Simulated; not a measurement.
# ZnBiO: from a guess to a relaxed structure, part 4 of 4

Aim: relax a trial structure of ZnBiO and see where it ends.

DFT PBE, scalar-relativistic, plane waves, PAW.

### Step 5. Second relaxation, mesh chosen anew

input.yaml

```yaml
crystal:
  lattice:
    - [4.1991657199, 0.0, 0.0]
    - [0.0, 4.1991657199, 0.0]
    - [0.0, 0.0, 7.2229583413]
  atoms:
    - { symbol: Zn, position: [0.0, 0.5, 0.500334768] }
    - { symbol: Zn, position: [0.5, 0.0, 0.499665232] }
    - { symbol: Bi, position: [0.5, 0.5, 0.0] }
    - { symbol: Bi, position: [0.0, 0.0, 0.0] }
    - { symbol: O, position: [0.5, 0.5, 0.5] }
    - { symbol: O, position: [0.0, 0.0, 0.5] }
basis:
  ecutwfc: 420
kpoints:
  mp_grid: { grid: [10, 10, 6] }
hamiltonian:
  xc: pbe
scf:
  occupations: { method: gaussian, width: 0.1 }
output:
  forces: true
  stress: true
  eigenvalues: true
relax:
  adjacent_minimum: "off"
  f_tol: 0.01
  max_steps: 80
  cell: { stress_tol: 0.05 }
```

Started as:

```
> dft run input.yaml --threads 1 --pin off --max-ram 2560MiB --backend cpu --events-out ev --progress --plain --runs-dir out
```

Standard output:

```text
Warning: RAYON_NUM_THREADS=1 ignored (pool sized by the plan → 1); use --threads N
Engine: dft, x86_64-unknown-linux-gnu
Pseudopotentials: kind: paw
Pseudopotential: Zn, paw, valence charge 12, recommended cutoff 420 eV (normal), Zn.paw
Pseudopotential: Bi, paw, valence charge 15, recommended cutoff 420 eV (normal), Bi.paw
Pseudopotential: O, paw, valence charge 6, recommended cutoff 420 eV (normal), O.paw
Functional definition: PBE
  parameter kappa = 0.804
  parameter beta = 0.06672455060314922
  exchange = pbe_x(kappa = kappa, mu = beta*pi^2/3)
  correlation = pbe_c(beta = beta)
Crystal: 6 atoms, lattice volume = 127.362 Å³
Basis set: ecut = 420 eV, 2453 PW (Γ), exchange–correlation on 60×60×100 points (8 copies of the dense FFT grid, shifted against one another)
Bands: 40, of which v1, the nominal top of the filled ones, is band 33 counted from 1 (32 counted from 0)
Symmetry: 16 space group operations
Space group: P4/nmm (ITA 129), of the structure as read, at distance tolerance 5.0e-5 Å
k-points: 84 of 600
Non-local potential: Zn, projectors of the file, l = 0: 2, l = 1: 2, l = 2: 3, l = 3: 1
Non-local potential: Bi, projectors of the file, l = 0: 2, l = 1: 2, l = 2: 2, l = 3: 2
Non-local potential: O, projectors of the file, l = 0: 2, l = 1: 2, l = 2: 1
PAW form: soft (Blöchl's): semilocal exchange-correlation on the pseudo side does not see the compensation charge
PAW one-centre angular grid: Zn, 590 points (default); XC on 64 Gauss nodes
PAW one-centre angular grid: Bi, 590 points (default); XC on 64 Gauss nodes
PAW one-centre angular grid: O, 110 points (default); XC on 64 Gauss nodes
Initial density: superposition of atomic densities (neutral atoms: chi_scale 0, normalization atom), corrected by the library's trained network
Initial wavefunctions: pseudopotential atomic-orbital guess
Functional: x = pbe(κ = 0.804, μ = 0.2195149727645171), c = pbe(β = 0.06672455060314922)
SCF iter   1: F=—  HF=-32563.832257 eV  |F-HF|=—  |Δ(HF+E_count)|=         —  Δρ=2.39e-3  dr2=1.62e-2  ethr=1.77e-3  ⟨swp⟩=7.0  Hψ=13846  notcnv=0  defer=13
preconditioner: auto → Kerker (q_TF=auto, 2.445 Å⁻¹)  [metal: Δε(μ)=0.049 eV  Ē_g=14.891 eV  σ=0.100 eV  W_gap=0.26  n_scr=36 (ndim 8)  ℏωp=26.7 eV  f_vac=0.000  D(μ)=1.31/eV (n_scr^D=2)]
SCF iter   2: F=—  HF=-32563.832449 eV  |F-HF|=—  |Δ(HF+E_count)|=   1.91e-4  Δρ=1.34e-3  dr2=8.41e-3  ethr=2.45e-5  ⟨swp⟩=1.9  Hψ=4767  notcnv=0  defer=16
SCF iter   3: F=—  HF=-32563.831355 eV  |F-HF|=—  |Δ(HF+E_count)|=   1.09e-3  Δρ=7.08e-4  dr2=2.43e-3  ethr=1.27e-5  ⟨swp⟩=2.6  Hψ=4914  notcnv=0  defer=16
SCF iter   4: F=—  HF=-32563.830836 eV  |F-HF|=—  |Δ(HF+E_count)|=   5.19e-4  Δρ=5.82e-4  dr2=8.33e-4  ethr=3.69e-6  ⟨swp⟩=2.0  Hψ=4639  notcnv=0  defer=16
SCF iter   5: F=—  HF=-32563.830612 eV  |F-HF|=—  |Δ(HF+E_count)|=   2.25e-4  Δρ=2.40e-4  dr2=3.44e-4  ethr=1.26e-6  ⟨swp⟩=2.0  Hψ=4555  notcnv=0  defer=16
SCF iter   6: F=—  HF=-32563.830525 eV  |F-HF|=—  |Δ(HF+E_count)|=   8.70e-5  Δρ=9.18e-5  dr2=3.46e-5  ethr=5.21e-7  ⟨swp⟩=2.0  Hψ=4256  notcnv=0  defer=16
SCF iter   7: F=—  HF=-32563.830381 eV  |F-HF|=—  |Δ(HF+E_count)|=   1.43e-4  Δρ=3.61e-5  dr2=3.50e-6  ethr=5.24e-8  ⟨swp⟩=2.0  Hψ=4959  notcnv=0  defer=16
SCF iter   8: F=—  HF=-32563.830382 eV  |F-HF|=—  |Δ(HF+E_count)|=   3.59e-7  Δρ=1.09e-5  dr2=2.28e-7  ethr=5.31e-9  ⟨swp⟩=2.0  Hψ=4964  notcnv=0  defer=16
SCF iter   9: F=-32563.830382 eV  HF=-32563.830382 eV  |F-HF|=4.15e-9  |Δ(HF+E_count)|=   1.78e-7  Δρ=3.31e-6  dr2=2.74e-8  ethr=1.52e-10  ⟨swp⟩=9.4  Hψ=15397  notcnv=0
SCF 1 converged in 9 iterations: F = -32563.830382 eV  dr2 = 2.74e-8
relax step   1: F+E_penalty+E_count = -32563.83038199 eV  Δ(F+E_penalty+E_count) = +0.000e0 eV  max|allowed force component| = 1.222e-3 eV/Å  Δτ_max = 0.0000 Å  P = +0.197 GPa  Ω = 127.362 Å³  (9 SCF iters, dr2 threshold 1.00e-7 eV, accepted)
Crystal: 6 atoms, lattice volume = 126.904 Å³
Initial density: handed on by an earlier stage of this run
Initial wavefunctions: those handed on with the density
iter 1 solved again at ethr=6.96e-7 eV; its pass at ethr=3.10e-3 eV (dr2=4.59e-4 eV) is discarded
SCF iter   1: F=—  HF=-32563.832745 eV  |F-HF|=—  |Δ(HF+E_count)|=         —  Δρ=5.33e-4  dr2=3.26e-4  ethr=6.96e-7  ⟨swp⟩=3.0  Hψ=16361  notcnv=0
preconditioner: auto → Kerker (q_TF=auto, 2.447 Å⁻¹)  [metal: Δε(μ)=0.055 eV  Ē_g=14.861 eV  σ=0.100 eV  W_gap=0.30  n_scr=36 (ndim 8)  ℏωp=26.8 eV  f_vac=0.000  D(μ)=1.41/eV (n_scr^D=2)]
SCF iter   2: F=—  HF=-32563.832550 eV  |F-HF|=—  |Δ(HF+E_count)|=   1.95e-4  Δρ=1.98e-4  dr2=4.88e-5  ethr=4.94e-7  ⟨swp⟩=2.0  Hψ=3935  notcnv=0
SCF iter   3: F=—  HF=-32563.832543 eV  |F-HF|=—  |Δ(HF+E_count)|=   6.81e-6  Δρ=7.57e-5  dr2=6.60e-6  ethr=7.39e-8  ⟨swp⟩=2.0  Hψ=4842  notcnv=0
SCF iter   4: F=—  HF=-32563.832542 eV  |F-HF|=—  |Δ(HF+E_count)|=   1.48e-6  Δρ=3.46e-5  dr2=1.49e-6  ethr=1.00e-8  ⟨swp⟩=2.0  Hψ=4755  notcnv=0
iter 5 did not close the SCF: its close was put off for the readings that it lacked (scf_convergence_deferred on its scf_iter line)
SCF iter   5: F=-32563.832542 eV  HF=-32563.832542 eV  |F-HF|=2.35e-7  |Δ(HF+E_count)|=   2.47e-7  Δρ=1.19e-5  dr2=4.01e-7  ethr=2.26e-9  ⟨swp⟩=2.0  Hψ=4972  notcnv=0
SCF iter   6: F=-32563.832542 eV  HF=-32563.832542 eV  |F-HF|=6.60e-8  |Δ(HF+E_count)|=   4.51e-8  Δρ=5.53e-6  dr2=8.60e-8  ethr=6.08e-10  ⟨swp⟩=3.0  Hψ=12617  notcnv=0
SCF 2 converged in 6 iterations: F = -32563.832542 eV  dr2 = 8.60e-8
relax step   2: F+E_penalty+E_count = -32563.83254179 eV  Δ(F+E_penalty+E_count) = -2.160e-3 eV  max|allowed force component| = 1.091e-3 eV/Å  Δτ_max = 0.0002 Å  P = +0.050 GPa  Ω = 126.904 Å³  energy of the carried Pulay correction = +7.539e-4 eV  (6 SCF iters, dr2 threshold 4.16e-7 eV, accepted)
Crystal: 6 atoms, lattice volume = 125.253 Å³
Basis set: ecut = 420 eV, 2435 PW (Γ), exchange–correlation on 60×60×100 points (8 copies of the dense FFT grid, shifted against one another)
iter 1 solved again at ethr=3.46e-6 eV; its pass at ethr=3.10e-3 eV (dr2=2.28e-3 eV) is discarded
SCF iter   1: F=—  HF=-32563.837138 eV  |F-HF|=—  |Δ(HF+E_count)|=         —  Δρ=1.38e-3  dr2=2.26e-3  ethr=3.46e-6  ⟨swp⟩=1.8  Hψ=18151  notcnv=0
preconditioner: auto → Kerker (q_TF=auto, 2.452 Å⁻¹)  [metal: Δε(μ)=0.027 eV  Ē_g=14.868 eV  σ=0.100 eV  W_gap=0.15  n_scr=36 (ndim 8)  ℏωp=27.0 eV  f_vac=0.000  D(μ)=1.51/eV (n_scr^D=2)]
SCF iter   2: F=—  HF=-32563.836778 eV  |F-HF|=—  |Δ(HF+E_count)|=   3.60e-4  Δρ=5.26e-4  dr2=3.77e-4  ethr=3.43e-6  ⟨swp⟩=2.0  Hψ=4026  notcnv=0
SCF iter   3: F=—  HF=-32563.836740 eV  |F-HF|=—  |Δ(HF+E_count)|=   3.88e-5  Δρ=2.22e-4  dr2=6.09e-5  ethr=5.71e-7  ⟨swp⟩=2.0  Hψ=4819  notcnv=0
SCF iter   4: F=—  HF=-32563.836570 eV  |F-HF|=—  |Δ(HF+E_count)|=   1.70e-4  Δρ=9.87e-5  dr2=1.64e-5  ethr=9.22e-8  ⟨swp⟩=2.0  Hψ=4760  notcnv=0
SCF iter   5: F=—  HF=-32563.836572 eV  |F-HF|=—  |Δ(HF+E_count)|=   2.05e-6  Δρ=3.32e-5  dr2=6.43e-6  ethr=2.49e-8  ⟨swp⟩=2.0  Hψ=4831  notcnv=0
SCF iter   6: F=—  HF=-32563.836571 eV  |F-HF|=—  |Δ(HF+E_count)|=   1.21e-6  Δρ=1.54e-5  dr2=2.18e-6  ethr=9.75e-9  ⟨swp⟩=1.2  Hψ=3405  notcnv=0
SCF iter   7: F=-32563.836570 eV  HF=-32563.836570 eV  |F-HF|=5.93e-8  |Δ(HF+E_count)|=   6.94e-7  Δρ=4.96e-6  dr2=7.13e-8  ethr=1.20e-10  ⟨swp⟩=4.7  Hψ=16999  notcnv=0
SCF 3 converged in 7 iterations: F = -32563.836570 eV  dr2 = 7.13e-8
relax step   3: F+E_penalty+E_count = -32563.83656991 eV  Δ(F+E_penalty+E_count) = -4.028e-3 eV  max|allowed force component| = 6.816e-4 eV/Å  Δτ_max = 0.0006 Å  P = +0.003 GPa  Ω = 125.253 Å³  energy of the carried Pulay correction = +3.513e-3 eV  (7 SCF iters, dr2 threshold 7.94e-8 eV, accepted)
Basis set: ecut = 420 eV, 2435 PW (Γ), exchange–correlation on 60×60×96 points (8 copies of the dense FFT grid, shifted against one another)
Initial wavefunctions: pseudopotential atomic-orbital guess (no wavefunctions were taken with the density)
iter 1 solved again at ethr=6.27e-8 eV; its pass at ethr=3.10e-3 eV (dr2=4.14e-5 eV) is discarded
SCF iter   1: F=—  HF=-32563.833601 eV  |F-HF|=—  |Δ(HF+E_count)|=         —  Δρ=1.53e-4  dr2=2.41e-6  ethr=6.27e-8  ⟨swp⟩=3.9  Hψ=24037  notcnv=0
preconditioner: auto → Kerker (q_TF=auto, 2.452 Å⁻¹)  [metal: Δε(μ)=0.028 eV  Ē_g=14.864 eV  σ=0.100 eV  W_gap=0.15  n_scr=36 (ndim 8)  ℏωp=27.0 eV  f_vac=0.000  D(μ)=1.50/eV (n_scr^D=2)]
SCF iter   2: F=—  HF=-32563.833675 eV  |F-HF|=—  |Δ(HF+E_count)|=   7.39e-5  Δρ=8.32e-5  dr2=1.23e-6  ethr=3.65e-9  ⟨swp⟩=2.0  Hψ=5283  notcnv=0
SCF iter   3: F=—  HF=-32563.833735 eV  |F-HF|=—  |Δ(HF+E_count)|=   6.00e-5  Δρ=2.02e-5  dr2=9.68e-8  ethr=1.87e-9  ⟨swp⟩=2.0  Hψ=5214  notcnv=0
SCF iter   4: F=—  HF=-32563.833738 eV  |F-HF|=—  |Δ(HF+E_count)|=   3.24e-6  Δρ=3.64e-6  dr2=5.42e-8  ethr=1.47e-10  ⟨swp⟩=2.0  Hψ=5272  notcnv=0
SCF iter   5: F=—  HF=-32563.833738 eV  |F-HF|=—  |Δ(HF+E_count)|=   1.16e-8  Δρ=1.71e-6  dr2=2.62e-8  ethr=8.22e-11  ⟨swp⟩=2.2  Hψ=4360  notcnv=0
SCF iter   6: F=—  HF=-32563.833738 eV  |F-HF|=—  |Δ(HF+E_count)|=   5.14e-9  Δρ=7.31e-7  dr2=4.71e-9  ethr=3.97e-11  ⟨swp⟩=2.4  Hψ=4348  notcnv=0
SCF iter   7: F=—  HF=-32563.833738 eV  |F-HF|=—  |Δ(HF+E_count)|=   1.42e-9  Δρ=4.79e-7  dr2=4.65e-10  ethr=7.13e-12  ⟨swp⟩=2.1  Hψ=3928  notcnv=0
SCF iter   8: F=-32563.833738 eV  HF=-32563.833738 eV  |F-HF|=0.00e0  |Δ(HF+E_count)|=  1.82e-11  Δρ=1.19e-7  dr2=3.06e-11  ethr=1.00e-12  ⟨swp⟩=4.0  Hψ=14046  notcnv=0
SCF 4 converged in 8 iterations: F = -32563.833738 eV  dr2 = 3.06e-11
relax step   4: F+E_penalty+E_count = -32563.83373836 eV  Δ(F+E_penalty+E_count) = +2.832e-3 eV  max|allowed force component| = 6.737e-4 eV/Å  Δτ_max = 0.0000 Å  P = -0.032 GPa  Ω = 125.253 Å³  stress off target by 7.12e-2 GPa  SCF on the basis re-selected at this cell (its energy is not comparable with the rows above)  (8 SCF iters)
basis re-selected at this cell: Δ(F+E_penalty+E_count) = +2.832e-3 eV, ΔP = -0.035 GPa vs the last step (what re-selecting the basis moved, of the pressure what is left beyond the Pulay correction that the steps carried, after the strain that the cell walked since its last selection, with what the two solves' SCF thresholds leave and, on support functions, any second-order correction that the steps lacked; it is no measure of the basis error at this ecutwfc). The dense FFT grid was sized anew with the basis: this SCF ran on 30×30×48 points, the steps before it on 30×30×50, so part of this shift can come from that change (see relax.cell in the input reference). This SCF's stress stands 7.12e-2 GPa from its target on what of the cell is left free (relax.cell.stress_tol is 5.00e-2 GPa) and its largest allowed force component is 6.74e-4 eV/Å (relax.f_tol is 1.00e-2 eV/Å): not within both, so this SCF does not close the relaxation
Crystal: 6 atoms, lattice volume = 124.606 Å³
Basis set: ecut = 420 eV, 2427 PW (Γ), exchange–correlation on 60×60×96 points (8 copies of the dense FFT grid, shifted against one another)
iter 1 solved again at ethr=6.51e-7 eV; its pass at ethr=3.10e-3 eV (dr2=4.29e-4 eV) is discarded
SCF iter   1: F=—  HF=-32563.835144 eV  |F-HF|=—  |Δ(HF+E_count)|=         —  Δρ=4.89e-4  dr2=2.92e-4  ethr=6.51e-7  ⟨swp⟩=3.0  Hψ=16753  notcnv=0
preconditioner: auto → Kerker (q_TF=auto, 2.454 Å⁻¹)  [metal: Δε(μ)=0.010 eV  Ē_g=14.871 eV  σ=0.100 eV  W_gap=0.06  n_scr=36 (ndim 8)  ℏωp=27.0 eV  f_vac=0.000  D(μ)=1.53/eV (n_scr^D=2)]
SCF iter   2: F=—  HF=-32563.835097 eV  |F-HF|=—  |Δ(HF+E_count)|=   4.63e-5  Δρ=1.88e-4  dr2=5.43e-5  ethr=4.43e-7  ⟨swp⟩=2.0  Hψ=4057  notcnv=0
SCF iter   3: F=—  HF=-32563.834964 eV  |F-HF|=—  |Δ(HF+E_count)|=   1.34e-4  Δρ=8.17e-5  dr2=1.19e-5  ethr=8.22e-8  ⟨swp⟩=2.0  Hψ=4769  notcnv=0
SCF iter   4: F=—  HF=-32563.834962 eV  |F-HF|=—  |Δ(HF+E_count)|=   1.55e-6  Δρ=3.66e-5  dr2=4.60e-6  ethr=1.80e-8  ⟨swp⟩=2.0  Hψ=4691  notcnv=0
SCF iter   5: F=—  HF=-32563.834962 eV  |F-HF|=—  |Δ(HF+E_count)|=   3.67e-7  Δρ=1.58e-5  dr2=1.81e-6  ethr=6.98e-9  ⟨swp⟩=2.4  Hψ=4931  notcnv=0
SCF iter   6: F=—  HF=-32563.834961 eV  |F-HF|=—  |Δ(HF+E_count)|=   5.33e-7  Δρ=9.80e-6  dr2=3.64e-7  ethr=2.75e-9  ⟨swp⟩=2.3  Hψ=4240  notcnv=0
SCF iter   7: F=-32563.834961 eV  HF=-32563.834961 eV  |F-HF|=8.39e-9  |Δ(HF+E_count)|=   9.75e-8  Δρ=3.14e-6  dr2=1.22e-8  ethr=1.92e-11  ⟨swp⟩=4.1  Hψ=15820  notcnv=0
SCF 5 converged in 7 iterations: F = -32563.834961 eV  dr2 = 1.22e-8
relax step   5: F+E_penalty+E_count = -32563.83496115 eV  Δ(F+E_penalty+E_count) = -1.223e-3 eV  max|allowed force component| = 5.029e-4 eV/Å  Δτ_max = 0.0003 Å  P = +0.004 GPa  Ω = 124.606 Å³  energy of the carried Pulay correction = +1.081e-3 eV  (7 SCF iters, dr2 threshold 1.27e-8 eV, accepted)
iter 1 solved again at ethr=5.43e-8 eV; its pass at ethr=3.10e-3 eV (dr2=3.58e-5 eV) is discarded
SCF iter   1: F=—  HF=-32563.834064 eV  |F-HF|=—  |Δ(HF+E_count)|=         —  Δρ=3.20e-5  dr2=1.93e-7  ethr=5.43e-8  ⟨swp⟩=3.9  Hψ=24307  notcnv=0
preconditioner: auto → Kerker (q_TF=auto, 2.454 Å⁻¹)  [metal: Δε(μ)=0.014 eV  Ē_g=14.869 eV  σ=0.100 eV  W_gap=0.08  n_scr=36 (ndim 8)  ℏωp=27.0 eV  f_vac=0.000  D(μ)=1.52/eV (n_scr^D=2)]
SCF iter   2: F=—  HF=-32563.833950 eV  |F-HF|=—  |Δ(HF+E_count)|=   1.15e-4  Δρ=1.96e-5  dr2=1.29e-7  ethr=2.93e-10  ⟨swp⟩=2.2  Hψ=5906  notcnv=0
SCF iter   3: F=—  HF=-32563.833950 eV  |F-HF|=—  |Δ(HF+E_count)|=   1.58e-7  Δρ=4.93e-6  dr2=9.01e-9  ethr=1.95e-10  ⟨swp⟩=2.0  Hψ=5171  notcnv=0
SCF iter   4: F=—  HF=-32563.833950 eV  |F-HF|=—  |Δ(HF+E_count)|=   1.64e-9  Δρ=1.08e-6  dr2=4.77e-9  ethr=1.37e-11  ⟨swp⟩=2.0  Hψ=5274  notcnv=0
SCF iter   5: F=—  HF=-32563.833950 eV  |F-HF|=—  |Δ(HF+E_count)|=  1.31e-10  Δρ=5.91e-7  dr2=2.53e-9  ethr=7.23e-12  ⟨swp⟩=2.2  Hψ=4293  notcnv=0
SCF iter   6: F=—  HF=-32563.833950 eV  |F-HF|=—  |Δ(HF+E_count)|=  2.91e-10  Δρ=2.85e-7  dr2=6.43e-10  ethr=3.83e-12  ⟨swp⟩=2.2  Hψ=4445  notcnv=0
SCF iter   7: F=—  HF=-32563.833950 eV  |F-HF|=—  |Δ(HF+E_count)|=  1.89e-10  Δρ=1.70e-7  dr2=7.95e-11  ethr=1.00e-12  ⟨swp⟩=2.0  Hψ=3746  notcnv=0
SCF iter   8: F=-32563.833950 eV  HF=-32563.833950 eV  |F-HF|=7.28e-12  |Δ(HF+E_count)|=  7.28e-12  Δρ=5.88e-8  dr2=6.64e-12  ethr=1.00e-12  ⟨swp⟩=4.2  Hψ=11193  notcnv=0
SCF 6 converged in 8 iterations: F = -32563.833950 eV  dr2 = 6.64e-12
relax step   6: F+E_penalty+E_count = -32563.83394986 eV  Δ(F+E_penalty+E_count) = +1.011e-3 eV  max|allowed force component| = 5.096e-4 eV/Å  Δτ_max = 0.0000 Å  P = -0.003 GPa  Ω = 124.606 Å³  stress off target by 1.21e-2 GPa  SCF on the basis re-selected at this cell (its energy is not comparable with the rows above)  (8 SCF iters)
basis re-selected at this cell: Δ(F+E_penalty+E_count) = +1.011e-3 eV, ΔP = -0.007 GPa vs the last step (what re-selecting the basis moved, of the pressure what is left beyond the Pulay correction that the steps carried, after the strain that the cell walked since its last selection, with what the two solves' SCF thresholds leave and, on support functions, any second-order correction that the steps lacked; it is no measure of the basis error at this ecutwfc). This SCF's stress stands 1.21e-2 GPa from its target on what of the cell is left free (relax.cell.stress_tol is 5.00e-2 GPa) and its largest allowed force component is 5.10e-4 eV/Å (relax.f_tol is 1.00e-2 eV/Å): within both
SCF converged after 8 iterations
Free energy (F): -32563.833950 eV
Harris-Foulkes:  -32563.833950 eV  (|F-HF|=7.28e-12)
Internal energy: -32563.826335 eV  (E = F + TS)
E sigma→0 (E₀):  -32563.830142 eV
Entropy (-TS):   -0.007615 eV (-1.269 meV/atom)
Fermi energy:    8.569782 eV
--- Per-component energies (eV) ---
  E_band       = -190.193931
  E_kinetic    = 1211.989660
  E_local      = -7712.319230  (includes V_loc(G=0)·N_el)
  E_nonlocal   = 2454.375944
  E_hartree    = 2942.193531
  E_xc         = -720.021089
  E_vxc        = -574.988918  (∫ρ·V_xc dr)
  E_paw        = -25307.596706  (= ΣΔE_a)
  E_vpaw       = -1453.641609  (= ΣTr[D̂ρ^β])
  E_aug_tail   = 0.003135  (compensation charges beyond the density's cutoff)
  E_ewald      = -5432.451578
  E_smearing   = -0.007615  (= −TS)
  E_closure    = -0.000000  (closes the sum)
  Σ components = -32563.833950   (vs F -32563.833950, Δ=0.00e0)
--- Forces (eV/Å), atoms counted from 1 ---
  atom   1  Zn     0.00000000     0.00000000    -0.00050961
  atom   2  Zn    -0.00000000     0.00000000     0.00050961
  atom   3  Bi     0.00000000     0.00000000     0.00000000
  atom   4  Bi     0.00000000     0.00000000    -0.00000000
  atom   5  O      0.00000000     0.00000000    -0.00000000
  atom   6  O      0.00000000     0.00000000     0.00000000
  max |Σ_I F_I| component: 9.49e-20 eV/Å
--- Stress (GPa, compression-positive) ---
        0.002193       0.000000       0.000000
        0.000000       0.002193       0.000000
        0.000000       0.000000      -0.012061
  P = ⅓ Tr σ = -0.0026 GPa (-0.026 kbar)
--- Band table (eV; the first three rows and the last of 84) ---
  k-point 0: bands = ["-14.8449", "-14.5717", "-14.4971", "-14.3800", "-14.3800", "-14.1843", "-14.1843", "-14.1230", "-14.1224", "-13.8885", "-9.8092", "-8.9301", "-4.8071", "1.2953", "1.9930", "2.1040", "2.1040", "2.1833", "2.2157", "2.3081", "2.3081", "2.5258", "2.7545", "3.0412", "3.4256", "3.4256", "3.7477", "5.7573", "5.7573", "5.8760", "5.8760", "6.3344", "6.9711", "8.2143", "10.3437", "11.6383", "12.9065", "14.1267", "14.1267", "14.2876"]
  k-point 1: bands = ["-14.8449", "-14.5717", "-14.4971", "-14.3800", "-14.3800", "-14.1843", "-14.1843", "-14.1230", "-14.1224", "-13.8885", "-9.8087", "-8.9303", "-4.8120", "1.2894", "1.9930", "2.1032", "2.1032", "2.1642", "2.2158", "2.3081", "2.3081", "2.5259", "2.7545", "3.0412", "3.4296", "3.4296", "3.9064", "5.7578", "5.7578", "5.8687", "5.8687", "6.3757", "6.5211", "8.6279", "10.3829", "11.5415", "12.5830", "13.8918", "14.1253", "14.1253"]
  k-point 2: bands = ["-14.8449", "-14.5717", "-14.4970", "-14.3800", "-14.3800", "-14.1843", "-14.1843", "-14.1230", "-14.1223", "-13.8885", "-9.8078", "-8.9305", "-4.8215", "1.2777", "1.9930", "2.1016", "2.1016", "2.1311", "2.2160", "2.3080", "2.3080", "2.5259", "2.7545", "3.0411", "3.4381", "3.4381", "4.3386", "5.7582", "5.7582", "5.7603", "5.8542", "5.8542", "6.4605", "9.2445", "10.4751", "11.3504", "12.1458", "12.9081", "14.1225", "14.1225"]
  k-point 83: bands = ["-14.6262", "-14.6262", "-14.4095", "-14.4095", "-14.3132", "-14.3132", "-14.1653", "-14.1653", "-14.0739", "-14.0739", "-9.1328", "-9.1328", "-1.8249", "-1.8249", "0.7490", "0.7490", "1.5126", "1.5126", "1.8420", "1.8420", "2.3279", "2.3279", "2.3336", "2.3336", "3.2789", "3.2789", "3.6293", "3.6293", "6.4739", "6.4739", "7.7209", "7.7209", "8.2248", "8.2248", "12.1340", "12.1340", "12.4239", "12.4239", "15.1538", "15.1538"]
--- Relaxed structure (4 steps of the walk, 4 accepted, 2 SCFs on fresh bases) ---
  F+E_penalty+E_count = -32563.83394986 eV   max|allowed force component| = 5.096e-4 eV/Å   (the final SCF, on the basis selected at the relaxed cell)
  cell:  # Å, volume = 124.6061 Å³
    - [4.210197125646382, 8.036984388826348e-35, 0.0]
    - [8.036984388826348e-35, 4.210197125646382, 0.0]
    - [0.0, 0.0, 7.029660062006386]
  atoms:
    - { symbol: Zn, position: [-6.270548774399478e-35, 0.49999999999999994, 0.5001740277824455] }
    - { symbol: Zn, position: [0.49999999999999994, -5.6136341408909616e-36, 0.4998259722175544] }
    - { symbol: Bi, position: [0.49999999999999994, 0.49999999999999994, -6.25437506152066e-22] }
    - { symbol: Bi, position: [3.529423167304848e-35, 5.673353653028098e-36, -6.25437506152066e-22] }
    - { symbol: O, position: [0.49999999999999994, 0.49999999999999994, 0.49999999999999994] }
    - { symbol: O, position: [-6.718445115428011e-35, -5.7032134090966666e-36, 0.49999999999999994] }
```

Run time: 2.1 min. Hardware: 1 thread of Intel Xeon at 2.60GHz (Ice Lake), shared host; peak memory 0.67 GiB.

Relaxation path:

```
step  E - E(step 1) (eV/cell)  largest force component (eV/Å)  pressure (GPa)  volume (Å³)
   1                   0.0000                          0.0012            0.20       127.36
   2                  -0.0022                          0.0011            0.05       126.90
   3                  -0.0062                          0.0007            0.00       125.25
   4                  -0.0034                          0.0007           -0.03       125.25
   5                  -0.0046                          0.0005            0.00       124.61
   6                  -0.0036                          0.0005            0.00       124.61
```

Step 1 is the start. Steps 4, 6 each repeat the geometry before them on a plane-wave basis chosen anew, so the energy can jump there without any move.

|  | before | after | change |
| --- | --- | --- | --- |
| a (Å) | 4.199 | 4.210 | +0.3 % |
| b (Å) | 4.199 | 4.210 | +0.3 % |
| c (Å) | 7.223 | 7.030 | -2.7 % |
| volume (Å³/atom) | 21.23 | 20.77 | -2.2 % |
| shortest distance (Å) | 2.100 | 2.105 | +0.3 % |
| space group (0.01 Å) | P4/mmm | P4/mmm | same |

The run keeps the 16 symmetry operations of the start, so it could not have lowered the symmetry.

### Step 6. What came out

This closing draws on all 4 parts. Changes of volume or cell count from the first structure of part 1.

| quantity | value |
| --- | --- |
| symmetry at the end (tolerance 0.05 Å) | space group P4/mmm (No. 123) |
| conventional cell | a = 2.977 Å, b = 2.977 Å, c = 7.030 Å, α = 90.00°, β = 90.00°, γ = 90.00° |
| volume | 20.77 Å³/atom |
| energy over the elements (uncorrected; H, N, O, F and Cl as molecules) | -0.46 eV/atom |
| gap on the mesh | none (metal) |

**Reading.** The symmetry goes from space group P4/nmm (No. 129) to space group P4/mmm (No. 123) (read at 0.05 Å; 0.001 Å gives P4/nmm (No. 129)), and the volume per atom grows by 30.0 % from the first guess. It lies below the elements, which doesn't yet make it stable: competing phases were not computed in this session. No finished test with a distortion of lower symmetry is shown, so the end may be a saddle point. The runs treat Bi without spin-orbit coupling. Layers here are held mostly by dispersion, which this level lacks, so their spacing and the stiffness across them are unreliable there.
